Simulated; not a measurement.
# Zr3N2: lattice vibrations and screening, part 4 of 4

The task, for Zr3N2: relax the cell, tighten the relaxation for response calculations, compute the phonons at Γ and, if it has a gap, its response to an electric field and read the electric field gradients at the nuclei.

DFT LDA, scalar-relativistic, plane waves, PAW.

### Step 6. Linear response at Γ

The input, input.yaml:

```yaml
crystal:
  lattice:
    - [2.7809832597, 1.6056014336, 5.1629522122]
    - [-2.7809832597, 1.6056014336, 5.1629522122]
    - [0.0, -3.2112028671, 5.1629522122]
  atoms:
    - { symbol: Zr, position: [0.4247852443, 0.0752147557, 0.75] }
    - { symbol: Zr, position: [0.0752147557, 0.75, 0.4247852443] }
    - { symbol: Zr, position: [0.75, 0.4247852443, 0.0752147557] }
    - { symbol: Zr, position: [0.25, 0.5752147557, 0.9247852443] }
    - { symbol: Zr, position: [0.9247852443, 0.25, 0.5752147557] }
    - { symbol: Zr, position: [0.5752147557, 0.9247852443, 0.25] }
    - { symbol: "N", position: [0.3387103973, 0.3387103973, 0.3387103973] }
    - { symbol: "N", position: [0.1612896027, 0.1612896027, 0.1612896027] }
    - { symbol: "N", position: [0.8387103973, 0.8387103973, 0.8387103973] }
    - { symbol: "N", position: [0.6612896027, 0.6612896027, 0.6612896027] }
basis:
  ecutwfc: 420
kpoints:
  mp_grid: { grid: [12, 12, 12] }
hamiltonian:
  xc: lda
scf:
  occupations: { method: fermi_dirac, width: 0.15 }
output:
  eigenvalues: true
phonons:
  method: dfpt
  eigenvectors: true
```

Started as:

```bash
> dft run input.yaml --threads 4 --pin off --max-ram 12288MiB --backend cpu --events-out ev --progress --plain --runs-dir out
```

Standard output:

```text
Warning: RAYON_NUM_THREADS=4 ignored (pool sized by the plan → 4); use --threads N
band count auto-derived: 58 (N_el = 92.0; filled up to band 46; 56 by the electrons, moments and atoms)
Engine: dft, x86_64-unknown-linux-gnu
Pseudopotentials: kind: paw
Pseudopotential: Zr, paw, valence charge 12, recommended cutoff 420 eV (normal), Zr.paw
Pseudopotential: N, paw, valence charge 5, recommended cutoff 420 eV (normal), N.paw
Functional definition: SPW92
  exchange = slater_x
  correlation = pw_c
Crystal: 10 atoms, lattice volume = 138.320 Å³
Basis set: ecut = 420 eV, 2699 PW (Γ), exchange–correlation on 96×96×96 points (8 copies of the dense FFT grid, shifted against one another)
Bands: 58, of which v1, the nominal top of the filled ones, is band 46 counted from 1 (45 counted from 0)
Symmetry: 12 space group operations
k-points: 868 of 1728 (irreducible under 1 space group operation, time reversal used)
Non-local potential: Zr, projectors of the file, l = 0: 3, l = 1: 2, l = 2: 2, l = 3: 2
Non-local potential: N, projectors of the file, l = 0: 2, l = 1: 2, l = 2: 1
PAW form: soft (Blöchl's): semilocal exchange-correlation on the pseudo side does not see the compensation charge
PAW frozen core: Zr, regenerated for the run's functional, and the local potential with it (the file was generated under x = pbe(κ = 0.804, μ = 0.2195149727645171), c = pbe(β = 0.06672455060314922))
PAW frozen core: N, regenerated for the run's functional, and the local potential with it (the file was generated under x = pbe(κ = 0.804, μ = 0.2195149727645171), c = pbe(β = 0.06672455060314922))
PAW one-centre angular grid: Zr, 590 points (default); XC on 64 Gauss nodes
PAW one-centre angular grid: N, 110 points (default); XC on 64 Gauss nodes
Initial density: superposition of atomic densities (neutral atoms: chi_scale 0, normalization atom), corrected by the library's trained network
Initial wavefunctions: pseudopotential atomic-orbital guess
Functional: x = slater, c = lda
SCF iter   1: F=—  HF=-25976.797067 eV  |F-HF|=—  |Δ(HF+E_count)|=         —  Δρ=6.54e-3  dr2=1.91e-2  ethr=1.77e-3  ⟨swp⟩=5.2  Hψ=192788  notcnv=0
preconditioner: auto → Kerker (q_TF=auto, 2.549 Å⁻¹)  [metal: Δε(μ)=0.003 eV  Ē_g=17.443 eV  σ=0.150 eV  W_gap=0.00  n_scr=34 (ndim 8)  ℏωp=28.2 eV  f_vac=0.000  D(μ)=4.37/eV (n_scr^D=26)]
SCF iter   2: F=—  HF=-25976.793132 eV  |F-HF|=—  |Δ(HF+E_count)|=   3.94e-3  Δρ=3.68e-3  dr2=6.71e-3  ethr=2.08e-5  ⟨swp⟩=2.0  Hψ=73038  notcnv=0
SCF iter   3: F=—  HF=-25976.792453 eV  |F-HF|=—  |Δ(HF+E_count)|=   6.79e-4  Δρ=6.60e-4  dr2=6.37e-4  ethr=7.29e-6  ⟨swp⟩=2.5  Hψ=85272  notcnv=0
SCF iter   4: F=—  HF=-25976.792339 eV  |F-HF|=—  |Δ(HF+E_count)|=   1.14e-4  Δρ=2.28e-4  dr2=6.49e-5  ethr=6.93e-7  ⟨swp⟩=2.0  Hψ=64826  notcnv=0
SCF iter   5: F=—  HF=-25976.792327 eV  |F-HF|=—  |Δ(HF+E_count)|=   1.18e-5  Δρ=4.86e-5  dr2=2.02e-6  ethr=7.05e-8  ⟨swp⟩=2.0  Hψ=64604  notcnv=0
SCF iter   6: F=—  HF=-25976.792564 eV  |F-HF|=—  |Δ(HF+E_count)|=   2.36e-4  Δρ=9.99e-6  dr2=9.85e-8  ethr=2.19e-9  ⟨swp⟩=2.0  Hψ=66600  notcnv=0
SCF iter   7: F=—  HF=-25976.792564 eV  |F-HF|=—  |Δ(HF+E_count)|=   1.68e-8  Δρ=1.90e-6  dr2=6.00e-9  ethr=1.07e-10  ⟨swp⟩=2.7  Hψ=91528  notcnv=0
SCF iter   8: F=—  HF=-25976.792564 eV  |F-HF|=—  |Δ(HF+E_count)|=   1.21e-9  Δρ=4.08e-7  dr2=4.55e-10  ethr=6.52e-12  ⟨swp⟩=2.0  Hψ=56982  notcnv=0
SCF iter   9: F=—  HF=-25976.792564 eV  |F-HF|=—  |Δ(HF+E_count)|=  1.31e-10  Δρ=1.05e-7  dr2=2.23e-11  ethr=1.00e-12  ⟨swp⟩=2.0  Hψ=55654  notcnv=0
SCF iter  10: F=-25976.792564 eV  HF=-25976.792564 eV  |F-HF|=7.28e-12  |Δ(HF+E_count)|=  7.28e-12  Δρ=1.55e-8  dr2=3.38e-13  ethr=1.00e-12  ⟨swp⟩=5.9  Hψ=202055  notcnv=0
SCF 1 converged in 10 iterations: F = -25976.792564 eV  dr2 = 3.38e-13
DFPT response loops at Γ: preconditioner auto → Kerker (q_TF=auto, 2.549 Å⁻¹) (partly filled bands, converged f_vac=0.000); β = 1.00, the filter's whole step (`scf.mixing.beta` (0.50) is not read by the response loops under this deck's `scf.mixing.preconditioner`; to damp them name `kerker` or `kerker_dos`, under which they read `scf.mixing.beta`, and type it under 1.00, their step now; both keys bind the ground state too); Broyden in place of MSR1
the response loops of the zone centre start from zero, take more passes and end by a threshold: the memory limit or budget leaves too little room for the subspace of the ground state's own states beside the solves, or none could be made (phonons.method)
SCF converged after 10 iterations
Free energy (F): -25976.792564 eV
Harris-Foulkes:  -25976.792564 eV  (|F-HF|=7.28e-12)
Internal energy: -25976.456592 eV  (E = F + TS)
E sigma→0 (E₀):  -25976.624578 eV
Entropy (-TS):   -0.335971 eV (-33.597 meV/atom)
Fermi energy:    16.156661 eV
--- Per-component energies (eV) ---
  E_band       = -285.988781
  E_kinetic    = 2548.486105
  E_local      = -3902.066660  (includes V_loc(G=0)·N_el)
  E_nonlocal   = 684.278757
  E_hartree    = 1213.345007
  E_xc         = -1213.727171
  E_vxc        = -1464.647836  (∫ρ·V_xc dr)
  E_paw        = -17565.315359  (= ΣΔE_a)
  E_vpaw       = -578.729666  (= ΣTr[D̂ρ^β])
  E_aug_tail   = 0.000498  (compensation charges beyond the density's cutoff)
  E_ewald      = -7744.000352
  E_core_change = 2.542582  (= ΣΔE_core)
  E_smearing   = -0.335971  (= −TS)
  E_closure    = 0.000000  (closes the sum)
  Σ components = -25976.792564   (vs F -25976.792564, Δ=0.00e0)
--- Band table (eV; the first three rows and the last of 868) ---
  k-point 0: bands = ["-32.2996", "-32.1217", "-32.0962", "-32.0962", "-32.0840", "-32.0840", "-11.2684", "-10.9850", "-10.8222", "-10.8222", "-10.6738", "-10.6738", "-10.6136", "-10.5261", "-10.4609", "-10.1071", "-10.1071", "-10.1019", "-10.1019", "-10.0070", "-10.0070", "-9.8946", "-9.8946", "-9.8822", "0.8688", "1.8453", "2.2825", "2.8861", "9.5939", "10.0750", "10.0750", "11.0101", "11.0101", "11.4318", "12.4257", "12.4491", "12.4491", "12.7397", "12.7397", "12.9199", "13.3477", "15.7971", "15.7971", "16.1696", "16.2392", "16.2392", "16.6609", "16.9296", "16.9296", "16.9789", "17.3984", "17.3984", "18.0177", "18.0177", "19.3389", "19.3389", "19.8000", "20.0002"]
  k-point 1: bands = ["-32.2961", "-32.1208", "-32.0997", "-32.0977", "-32.0845", "-32.0832", "-11.2572", "-11.0132", "-10.8411", "-10.7816", "-10.7265", "-10.6821", "-10.5525", "-10.4927", "-10.4334", "-10.1492", "-10.1126", "-10.0974", "-10.0777", "-10.0237", "-10.0131", "-9.9167", "-9.8959", "-9.8863", "0.9059", "1.8493", "2.2655", "2.8558", "9.6475", "10.1035", "10.1163", "10.9730", "11.0345", "11.4189", "12.3393", "12.3912", "12.4214", "12.7304", "12.7511", "12.8726", "13.4599", "15.6608", "15.7360", "15.9330", "16.1228", "16.4573", "16.6207", "16.7915", "16.9454", "16.9721", "17.4993", "17.7846", "18.0300", "18.0872", "19.2459", "19.2726", "19.8821", "20.2190"]
  k-point 2: bands = ["-32.2856", "-32.1194", "-32.1082", "-32.1006", "-32.0866", "-32.0820", "-11.2244", "-11.0546", "-10.8883", "-10.7819", "-10.7406", "-10.6439", "-10.4649", "-10.4213", "-10.3755", "-10.2022", "-10.1292", "-10.1004", "-10.0761", "-10.0514", "-10.0399", "-9.9682", "-9.9033", "-9.8966", "1.0122", "1.8627", "2.2164", "2.7684", "9.8001", "10.1853", "10.2300", "10.9016", "11.1067", "11.3656", "12.1382", "12.2499", "12.3495", "12.6896", "12.7294", "12.7823", "13.6963", "15.3986", "15.5567", "15.7282", "15.9565", "16.0898", "16.7491", "16.9443", "17.0082", "17.0323", "17.7009", "18.1977", "18.2192", "18.3199", "19.1712", "19.1933", "20.0965", "20.5349"]
  k-point 867: bands = ["-32.2116", "-32.2116", "-32.0902", "-32.0902", "-32.0902", "-32.0902", "-10.9531", "-10.9531", "-10.6376", "-10.6376", "-10.6376", "-10.6376", "-10.6045", "-10.6045", "-10.3412", "-10.3412", "-10.2218", "-10.2218", "-10.2218", "-10.2218", "-9.9546", "-9.9546", "-9.9546", "-9.9546", "1.7361", "1.7361", "2.1637", "2.1637", "10.8083", "10.8083", "10.9456", "10.9456", "10.9456", "10.9456", "11.9879", "11.9879", "11.9879", "11.9879", "12.0136", "12.0136", "15.0447", "15.0447", "15.5383", "15.5383", "15.5383", "15.5383", "17.0775", "17.0775", "18.1501", "18.1501", "18.1501", "18.1501", "19.7955", "19.7955", "19.7955", "19.7955", "20.1574", "20.1574"]
--- Phonons (Γ-DFPT): 5 representative perturbations + reference, on 868 of 1728 k-points (Σ response iterations 43) ---
  k mesh reduced under 1 symmetry operation, with k and −k counted as one. Each operation leaves every solved perturbation unchanged. A smaller set is not used because it would not reduce the number of displacements times k-points to solve
  ASR residual: 5.678e-4 → 0.000e0 eV/Å²; symmetrization residual: 5.495e-6 eV/Å²
  ASR residual per site (eV/Å²): 5.68e-4 5.68e-4 5.68e-4 5.68e-4 5.68e-4 5.68e-4 9.63e-5 9.63e-5 9.63e-5 9.63e-5
  Γ frequencies (cm⁻¹): 0.00 0.00 0.00 150.39 150.39 183.06 183.06 197.00 197.00 214.62 214.62 215.31 217.89 217.89 238.08 249.77 285.30 291.65 432.96 480.15 487.02 487.02 497.84 497.84 512.09 512.09 538.10 538.10 550.02 564.88
  non-analytic LO–TO correction: not included (Born effective charges unavailable; polar crystals: no LO–TO splitting at Γ)
```

Wall time 44 min (4 threads of Oxide Virtual Turin-like (Zen 5), shared host); peak memory 6.9 GiB.

Optical levels at the zone centre, without the three acoustic modes (i: imaginary):

```csv
cm⁻¹,modes
150,2
183,2
197,2
215,2
215,1
218,2
238,1
250,1
285,1
292,1
433,1
480,1
487,2
498,2
512,2
538,2
550,1
565,1
```

Displacements in the lowest optical mode (150 cm⁻¹), eigenvector over the root of the mass, scaled so that the longest move is 1. It is one member of a degenerate level, so its direction within the level is arbitrary.

```csv
atom,x,y,z
Zr1,-0.05,-0.82,-0.57
Zr2,0.09,-0.51,0.23
Zr3,-0.25,-0.55,0.33
Zr4,0.25,0.55,-0.33
Zr5,-0.09,0.51,-0.23
Zr6,0.05,0.82,0.57
N7,-0.21,-0.01,0.00
N8,0.20,-0.06,0.00
N9,-0.20,0.06,0.00
N10,0.21,0.01,0.00
```

Displacements in the highest mode (565 cm⁻¹), eigenvector over the root of the mass, scaled so that the longest move is 1.

```csv
atom,x,y,z
Zr1,0.00,0.00,0.00
Zr2,0.00,0.00,0.00
Zr3,0.00,0.00,0.00
Zr4,0.00,0.00,0.00
Zr5,0.00,0.00,0.00
Zr6,0.00,0.00,0.00
N7,0.00,0.00,1.00
N8,0.00,0.00,-1.00
N9,0.00,0.00,-1.00
N10,0.00,0.00,1.00
```

### Step 7. Field gradients

Edit input.yaml of step 6 so:

```diff
@@ -25,5 +25,11 @@
 output:
+  forces: true
+  stress: true
   eigenvalues: true
-phonons:
-  method: dfpt
-  eigenvectors: true
+  efg: {}
+checkpoint:
+  read: start.run
+  write: ck
+  compress: false
+  write_wavefunctions: false
+  write_every: 100000
```

Started as:

```bash
> dft run input.yaml --threads 4 --pin off --max-ram 12288MiB --backend cpu --events-out ev --progress --plain --runs-dir out
```

Standard output:

```text
Warning: RAYON_NUM_THREADS=4 ignored (pool sized by the plan → 4); use --threads N
band count auto-derived: 58 (N_el = 92.0; filled up to band 46; 56 by the electrons, moments and atoms)
Zr: output.efg is read without spin–orbit coupling, which moves field gradients at and beside such atoms by some per cent and up to a factor of two; PAW files take it under magnetization.noncollinear and magnetization.spin_orbit
[... 7 set-up lines as earlier in the session ...]
Crystal: 10 atoms, lattice volume = 138.320 Å³
Basis set: ecut = 420 eV, 2699 PW (Γ)
Bands: 58, of which v1, the nominal top of the filled ones, is band 46 counted from 1 (45 counted from 0)
[... 2 set-up lines as earlier in the session ...]
k-points: 189 of 1728
[... 7 set-up lines as earlier in the session ...]
Initial density: read from a saved state, or passed on in memory by an earlier SCF of this step, an earlier step, the calling program or the single point that the run made first
[... 2 set-up lines as earlier in the session ...]
iter 1 solved again at ethr=3.15e-8 eV; its pass at ethr=3.10e-3 eV (dr2=2.89e-5 eV) is discarded
SCF iter   1: F=—  HF=-25976.792563 eV  |F-HF|=—  |Δ(HF+E_count)|=         —  Δρ=1.89e-7  dr2=2.73e-11  ethr=3.15e-8  ⟨swp⟩=3.1  Hψ=73303  notcnv=0
eigensolver tolerance schedule: the retry pair's looser diagonalisation over-reported the residual by 1058652.65 of it (diagonalisation noise at an unbounded share of the residual, at the tolerance the schedule requests for it); recorded, not acted on — ethr = c·dr2/N_el stays at c = 1.0e-1
preconditioner: auto → Kerker (q_TF=auto, 2.549 Å⁻¹)  [metal: Δε(μ)=0.004 eV  Ē_g=17.439 eV  σ=0.150 eV  W_gap=0.01  n_scr=34 (ndim 8)  ℏωp=28.2 eV  f_vac=0.000  D(μ)=4.37/eV (n_scr^D=26)]
SCF iter   2: F=-25976.792562 eV  HF=-25976.792562 eV  |F-HF|=1.46e-11  |Δ(HF+E_count)|=   1.11e-7  Δρ=1.46e-7  dr2=2.54e-11  ethr=1.00e-12  ⟨swp⟩=8.6  Hψ=38357  notcnv=0
SCF 1 converged in 2 iterations: F = -25976.792562 eV  dr2 = 2.54e-11
SCF converged after 2 iterations
Free energy (F): -25976.792562 eV
Harris-Foulkes:  -25976.792562 eV  (|F-HF|=1.46e-11)
Internal energy: -25976.456591 eV  (E = F + TS)
E sigma→0 (E₀):  -25976.624577 eV
Entropy (-TS):   -0.335971 eV (-33.597 meV/atom)
Fermi energy:    16.156661 eV
--- Per-component energies (eV) ---
  E_band       = -285.988731
  E_kinetic    = 2548.486056
  E_local      = -3902.066534  (includes V_loc(G=0)·N_el)
  E_nonlocal   = 684.278726
  E_hartree    = 1213.344943
  E_xc         = -1213.727164
  E_vxc        = -1464.647828  (∫ρ·V_xc dr)
  E_paw        = -17565.315347  (= ΣΔE_a)
  E_vpaw       = -578.729663  (= ΣTr[D̂ρ^β])
  E_aug_tail   = 0.000498  (compensation charges beyond the density's cutoff)
  E_ewald      = -7744.000352
  E_core_change = 2.542582  (= ΣΔE_core)
  E_smearing   = -0.335971  (= −TS)
  E_closure    = 0.000000  (closes the sum)
  Σ components = -25976.792562   (vs F -25976.792562, Δ=0.00e0)
--- Forces (eV/Å), atoms counted from 1 ---
  atom   1  Zr     0.00074629     0.00000000     0.00000000
  atom   2  Zr    -0.00037315    -0.00064631     0.00000000
  atom   3  Zr    -0.00037315     0.00064631    -0.00000000
  atom   4  Zr     0.00037315    -0.00064631     0.00000000
  atom   5  Zr     0.00037315     0.00064631    -0.00000000
  atom   6  Zr    -0.00074629     0.00000000     0.00000000
  atom   7  N     -0.00000000    -0.00000000    -0.00057257
  atom   8  N     -0.00000000     0.00000000     0.00057257
  atom   9  N      0.00000000    -0.00000000    -0.00057257
  atom  10  N      0.00000000     0.00000000     0.00057257
  max |Σ_I F_I| component: 1.42e-17 eV/Å
--- Stress (GPa, compression-positive) ---
        0.006132      -0.000000      -0.000000
       -0.000000       0.006132       0.000000
       -0.000000       0.000000       0.006887
  P = ⅓ Tr σ = 0.0064 GPa (0.064 kbar)
--- PAW observables at the nuclei: V_zz in 10²¹ V/m², potentials from the cell's mean, atoms counted from 1 ---
  atom   1  Zr V_zz =    +7.777660   η = 0.5718   by run symmetry: allowed
            electrostatic potential = -5931.510002 V   contact ρ = none
  atom   2  Zr V_zz =    +7.777660   η = 0.5718   by run symmetry: allowed
            electrostatic potential = -5931.510002 V   contact ρ = none
  atom   3  Zr V_zz =    +7.777660   η = 0.5718   by run symmetry: allowed
            electrostatic potential = -5931.510002 V   contact ρ = none
  atom   4  Zr V_zz =    +7.777660   η = 0.5718   by run symmetry: allowed
            electrostatic potential = -5931.510002 V   contact ρ = none
  atom   5  Zr V_zz =    +7.777660   η = 0.5718   by run symmetry: allowed
            electrostatic potential = -5931.510002 V   contact ρ = none
  atom   6  Zr V_zz =    +7.777660   η = 0.5718   by run symmetry: allowed
            electrostatic potential = -5931.510002 V   contact ρ = none
  atom   7  N  V_zz =    -0.340233   η = 0.0000   by run symmetry: allowed
            electrostatic potential = -523.081510 V   contact ρ = none
  atom   8  N  V_zz =    -0.340233   η = 0.0000   by run symmetry: allowed
            electrostatic potential = -523.081510 V   contact ρ = none
  atom   9  N  V_zz =    -0.340233   η = 0.0000   by run symmetry: allowed
            electrostatic potential = -523.081510 V   contact ρ = none
  atom  10  N  V_zz =    -0.340233   η = 0.0000   by run symmetry: allowed
            electrostatic potential = -523.081510 V   contact ρ = none
--- Band table (eV; the first three rows and the last of 189) ---
  k-point 0: bands = ["-32.2996", "-32.1217", "-32.0962", "-32.0962", "-32.0840", "-32.0840", "-11.2684", "-10.9850", "-10.8222", "-10.8222", "-10.6738", "-10.6738", "-10.6136", "-10.5261", "-10.4609", "-10.1071", "-10.1071", "-10.1019", "-10.1019", "-10.0070", "-10.0070", "-9.8946", "-9.8946", "-9.8822", "0.8688", "1.8453", "2.2825", "2.8861", "9.5939", "10.0750", "10.0750", "11.0101", "11.0101", "11.4318", "12.4257", "12.4491", "12.4491", "12.7397", "12.7397", "12.9199", "13.3477", "15.7971", "15.7971", "16.1696", "16.2392", "16.2392", "16.6609", "16.9296", "16.9296", "16.9789", "17.3984", "17.3984", "18.0177", "18.0177", "19.3389", "19.3389", "19.8000", "20.0002"]
  k-point 1: bands = ["-32.2961", "-32.1208", "-32.0997", "-32.0977", "-32.0845", "-32.0832", "-11.2572", "-11.0132", "-10.8411", "-10.7816", "-10.7265", "-10.6821", "-10.5525", "-10.4927", "-10.4334", "-10.1492", "-10.1126", "-10.0974", "-10.0777", "-10.0237", "-10.0131", "-9.9167", "-9.8959", "-9.8863", "0.9059", "1.8493", "2.2655", "2.8558", "9.6475", "10.1035", "10.1163", "10.9730", "11.0345", "11.4189", "12.3393", "12.3912", "12.4214", "12.7304", "12.7511", "12.8726", "13.4599", "15.6608", "15.7360", "15.9330", "16.1228", "16.4573", "16.6207", "16.7915", "16.9454", "16.9721", "17.4993", "17.7846", "18.0300", "18.0872", "19.2459", "19.2726", "19.8821", "20.2191"]
  k-point 2: bands = ["-32.2856", "-32.1194", "-32.1082", "-32.1006", "-32.0866", "-32.0820", "-11.2244", "-11.0546", "-10.8883", "-10.7819", "-10.7406", "-10.6439", "-10.4649", "-10.4213", "-10.3755", "-10.2022", "-10.1292", "-10.1004", "-10.0761", "-10.0514", "-10.0399", "-9.9682", "-9.9033", "-9.8966", "1.0122", "1.8627", "2.2164", "2.7684", "9.8001", "10.1853", "10.2300", "10.9016", "11.1067", "11.3656", "12.1382", "12.2499", "12.3495", "12.6896", "12.7294", "12.7823", "13.6963", "15.3986", "15.5567", "15.7282", "15.9565", "16.0898", "16.7491", "16.9443", "17.0082", "17.0323", "17.7009", "18.1977", "18.2192", "18.3199", "19.1712", "19.1933", "20.0965", "20.5349"]
  k-point 188: bands = ["-32.2116", "-32.2116", "-32.0902", "-32.0902", "-32.0902", "-32.0902", "-10.9531", "-10.9531", "-10.6376", "-10.6376", "-10.6376", "-10.6376", "-10.6045", "-10.6045", "-10.3412", "-10.3412", "-10.2218", "-10.2218", "-10.2218", "-10.2218", "-9.9546", "-9.9546", "-9.9546", "-9.9546", "1.7361", "1.7361", "2.1637", "2.1637", "10.8083", "10.8083", "10.9456", "10.9456", "10.9456", "10.9456", "11.9879", "11.9879", "11.9879", "11.9879", "12.0136", "12.0136", "15.0447", "15.0447", "15.5383", "15.5383", "15.5383", "15.5383", "17.0775", "17.0775", "18.1501", "18.1501", "18.1501", "18.1501", "19.7955", "19.7955", "19.7955", "19.7955", "20.1574", "20.1574"]
```

Wall time 14 s (4 threads of Oxide Virtual Turin-like (Zen 5), shared host); peak memory 1.3 GiB.

Field gradients at the distinct sites:

```csv
atom,V_zz (10²¹ V/m²),η
Zr1,7.78,0.57
N7,-0.340,0.00
```

### Step 8. What came out

What follows sums up all 4 parts. Changes of volume or cell count from the first structure of part 1.

| quantity | value |
| --- | --- |
| relaxed cell (conventional) | a = 5.562 Å, b = 5.562 Å, c = 15.489 Å, α = 90.00°, β = 90.00°, γ = 120.00° |
| space group (0.01 Å) | R-3c (No. 167) |
| volume | 13.83 Å³/atom |
| formation energy (elements from runs with the same settings, not shown) | -1.75 eV/atom |
| optical modes at Γ | 150 to 565 cm⁻¹ |
| largest V_zz, in size | 7.78 ×10²¹ V/m² at Zr |

Relaxation lowered the volume by 4.5 %. All optical modes at Γ are real, so no distortion that keeps the cell lowers the energy to second order; that says nothing of other wave vectors. Zr1 feels the strongest gradient, 7.78 ×10²¹ V/m². η reaches 0.57, at a site without such an axis as would force it to zero. Spin-orbit coupling is left out, which matters for gradients at heavy nuclei. In a metal such response values depend on mesh and smearing, which were not converged here.
